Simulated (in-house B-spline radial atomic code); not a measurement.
# Md⁴⁺: a fraction of an electron removed from 5f, part 2 of 2

How does the B3LYP energy of Md⁴⁺ change when part of an electron is removed from 5f?

Calculated with an in-house B-spline radial atomic code; non-relativistic B3LYP, spin-polarised. How does the B3LYP energy of Md⁴⁺ change when part of an electron is removed from 5f? The steps go on from the part before.

## (10) 0.8 electron removed from 5f

The run's settings:

```ini
Z = 101
electrons = 96.2
configuration = [Rn] 5f10.2
hamiltonian = nr
method = b3lyp
spin_polarised = True
```

From the record:

```text
status: converged
iterations: 10
energy [hartree]: {"total": -32030.8735381, "kinetic": 32025.0979743, "nuclear": -75794.316449, "coulomb": 12244.8704909, "exact_exchange": -100.046403093, "xc": -406.479151189}
orbitals [hartree, bohr; first row names the columns]:
  - ["name", "occ", "eps", "<r>"]
  - ["1s up", 1.0, -4489.3398, 0.014962]
  - ["1s down", 1.0, -4489.3399, 0.014962]
  - ["2s up", 1.0, -796.77467, 0.062396]
  - ["2s down", 1.0, -796.77108, 0.062396]
  - ["2p up", 3.0, -773.28386, 0.052564]
  - ["2p down", 3.0, -773.28172, 0.052564]
  - ["3s up", 1.0, -209.21961, 0.1542]
  - ["3s down", 1.0, -209.18079, 0.1542]
  - ["3p up", 3.0, -197.4825, 0.14591]
  - ["3p down", 3.0, -197.44505, 0.14591]
  - ["3d up", 5.0, -175.58932, 0.12596]
  - ["3d down", 5.0, -175.55756, 0.12595]
  - ["4s up", 1.0, -57.265723, 0.32343]
  - ["4s down", 1.0, -57.250626, 0.32337]
  - ["4p up", 3.0, -51.651657, 0.32135]
  - ["4p down", 3.0, -51.635484, 0.32129]
  - ["4d up", 5.0, -41.147399, 0.31433]
  - ["4d down", 5.0, -41.127988, 0.31425]
  - ["5s up", 1.0, -14.516866, 0.65014]
  - ["5s down", 1.0, -14.395211, 0.64944]
  - ["5p up", 3.0, -12.190226, 0.67168]
  - ["5p down", 3.0, -12.061128, 0.67097]
  - ["4f up", 7.0, -26.452559, 0.29513]
  - ["4f down", 7.0, -26.4172, 0.29514]
  - ["5d up", 5.0, -8.0356971, 0.72741]
  - ["5d down", 5.0, -7.8876628, 0.72702]
  - ["6s up", 1.0, -3.6193808, 1.4038]
  - ["6s down", 1.0, -3.56562, 1.4145]
  - ["6p up", 3.0, -2.8881384, 1.5323]
  - ["6p down", 3.0, -2.8447199, 1.5462]
  - ["5f up", 7.0, -3.0050732, 0.91356]
  - ["5f down", 3.2, -2.7947747, 0.92571]
sum_r [bohr^k]: {"-1": 750.4388, "1": 46.77374, "2": 44.17498}
energy_minus_base [hartree]: 2.02350287
```

Wall time 0.26 s (1 thread, shared host).

## (11) 0.89 electron removed from 5f

The run's settings:

```ini
Z = 101
electrons = 96.11
configuration = [Rn] 5f10.11
hamiltonian = nr
method = b3lyp
spin_polarised = True
```

From the record:

```text
status: converged
iterations: 10
energy [hartree]: {"total": -32030.6192781, "kinetic": 32024.8476369, "nuclear": -75787.170922, "coulomb": 12238.1477153, "exact_exchange": -100.032238946, "xc": -406.411469396}
orbitals [hartree, bohr; first row names the columns]:
  - ["name", "occ", "eps", "<r>"]
  - ["1s up", 1.0, -4489.411, 0.014962]
  - ["1s down", 1.0, -4489.411, 0.014962]
  - ["2s up", 1.0, -796.84737, 0.062396]
  - ["2s down", 1.0, -796.84369, 0.062396]
  - ["2p up", 3.0, -773.35626, 0.052564]
  - ["2p down", 3.0, -773.35405, 0.052564]
  - ["3s up", 1.0, -209.29379, 0.1542]
  - ["3s down", 1.0, -209.25392, 0.1542]
  - ["3p up", 3.0, -197.55663, 0.14591]
  - ["3p down", 3.0, -197.51817, 0.14591]
  - ["3d up", 5.0, -175.66333, 0.12596]
  - ["3d down", 5.0, -175.6307, 0.12595]
  - ["4s up", 1.0, -57.338616, 0.32343]
  - ["4s down", 1.0, -57.32311, 0.32337]
  - ["4p up", 3.0, -51.724563, 0.32135]
  - ["4p down", 3.0, -51.707952, 0.32128]
  - ["4d up", 5.0, -41.220364, 0.31433]
  - ["4d down", 5.0, -41.200427, 0.31425]
  - ["5s up", 1.0, -14.588429, 0.65005]
  - ["5s down", 1.0, -14.463542, 0.64934]
  - ["5p up", 3.0, -12.261436, 0.67155]
  - ["5p down", 3.0, -12.128925, 0.67083]
  - ["4f up", 7.0, -26.525925, 0.29512]
  - ["4f down", 7.0, -26.489614, 0.29513]
  - ["5d up", 5.0, -8.1058849, 0.72712]
  - ["5d down", 5.0, -7.9539826, 0.72673]
  - ["6s up", 1.0, -3.6742249, 1.4009]
  - ["6s down", 1.0, -3.6191091, 1.4118]
  - ["6p up", 3.0, -2.9402213, 1.528]
  - ["6p down", 3.0, -2.8956514, 1.542]
  - ["5f up", 7.0, -3.0713076, 0.91162]
  - ["5f down", 3.11, -2.8554988, 0.92385]
sum_r [bohr^k]: {"-1": 750.368, "1": 46.63598, "2": 43.92108}
energy_minus_base [hartree]: 2.27776287
```

It took 0.26 s on 1 thread, shared host.

## (12) 1 electron removed from 5f

The run's settings:

```ini
Z = 101
electrons = 96.0
configuration = [Rn] 5f10
hamiltonian = nr
method = b3lyp
spin_polarised = True
```

From the record:

```text
status: converged
iterations: 10
energy [hartree]: {"total": -32030.3010741, "kinetic": 32024.5342628, "nuclear": -75778.3842706, "coulomb": 12229.8923364, "exact_exchange": -100.01512241, "xc": -406.328280261}
orbitals [hartree, bohr; first row names the columns]:
  - ["name", "occ", "eps", "<r>"]
  - ["1s up", 1.0, -4489.4985, 0.014962]
  - ["1s down", 1.0, -4489.4985, 0.014962]
  - ["2s up", 1.0, -796.93678, 0.062397]
  - ["2s down", 1.0, -796.93298, 0.062396]
  - ["2p up", 3.0, -773.44528, 0.052564]
  - ["2p down", 3.0, -773.443, 0.052564]
  - ["3s up", 1.0, -209.385, 0.1542]
  - ["3s down", 1.0, -209.34385, 0.1542]
  - ["3p up", 3.0, -197.6478, 0.14591]
  - ["3p down", 3.0, -197.60809, 0.14591]
  - ["3d up", 5.0, -175.75434, 0.12596]
  - ["3d down", 5.0, -175.72066, 0.12595]
  - ["4s up", 1.0, -57.428229, 0.32343]
  - ["4s down", 1.0, -57.41222, 0.32337]
  - ["4p up", 3.0, -51.814192, 0.32135]
  - ["4p down", 3.0, -51.797041, 0.32128]
  - ["4d up", 5.0, -41.310066, 0.31433]
  - ["4d down", 5.0, -41.289483, 0.31424]
  - ["5s up", 1.0, -14.676351, 0.64994]
  - ["5s down", 1.0, -14.547489, 0.6492]
  - ["5p up", 3.0, -12.348919, 0.67139]
  - ["5p down", 3.0, -12.212211, 0.67065]
  - ["4f up", 7.0, -26.616125, 0.29512]
  - ["4f down", 7.0, -26.578641, 0.29513]
  - ["5d up", 5.0, -8.1921018, 0.72678]
  - ["5d down", 5.0, -8.0354479, 0.72638]
  - ["6s up", 1.0, -3.7415418, 1.3974]
  - ["6s down", 1.0, -3.6847651, 1.4085]
  - ["6p up", 3.0, -3.0041699, 1.5228]
  - ["6p down", 3.0, -2.9581863, 1.537]
  - ["5f up", 7.0, -3.1526791, 0.90927]
  - ["5f down", 3.0, -2.9301025, 0.9216]
sum_r [bohr^k]: {"-1": 750.281, "1": 46.46868, "2": 43.6147}
energy_minus_base [hartree]: 2.59596687
```

Wall time 0.26 s (1 thread, shared host).

## (13) Energy against the fraction

This closing draws on all 2 parts.

| fraction | energy change (eV) | less the straight line (eV) | level 5f down (eV) | sum of <r²> (bohr²) |
| --- | --- | --- | --- | --- |
| 0 | 0.0000 | 0.0000 | -61.713 | 46.572 |
| 0.12 | 7.5320 | -0.9448 | -63.822 | 46.195 |
| 0.14 | 8.8120 | -1.0776 | -64.175 | 46.133 |
| 0.29 | 18.6375 | -1.8480 | -66.836 | 45.672 |
| 0.41 | 26.7863 | -2.1760 | -68.980 | 45.311 |
| 0.5 | 33.0673 | -2.2526 | -70.598 | 45.043 |
| 0.56 | 37.3357 | -2.2226 | -71.682 | 44.867 |
| 0.63 | 42.3978 | -2.1053 | -72.950 | 44.663 |
| 0.8 | 55.0623 | -1.4496 | -76.050 | 44.175 |
| 0.89 | 61.9811 | -0.8884 | -77.702 | 43.921 |
| 1 | 70.6399 | 0.0000 | -79.732 | 43.615 |

**Reading.** From fraction 0 to 1 the energy changes by 70.640 eV. It sags under the straight line by up to 2.25 eV (at 0.5); exact theory is straight between whole electron numbers, so this convex bend is an error (delocalisation) that favours fractional charges. Slater's transition state, the slope from the orbital energy at fraction 0.5 (Janak's theorem), gives 70.598 eV for the whole step. The tabulated ionisation energy is 54.1 ± 1.9 eV (tabulated theoretical; NIST Atomic Spectra Database), so the whole step is off by +16.54 eV, and minus the highest level at fraction 0 (61.713 eV) by +7.61 eV. These runs leave out relativity, which matters at this nuclear charge. Open shells are averaged (over orientations, and over spins where the run is restricted), while tables refer to the lowest levels. Here exact exchange is taken at spherical fractional occupations, which leaves self-interaction in open p, d and f shells; that spoils the energies somewhat, at whole numbers too.
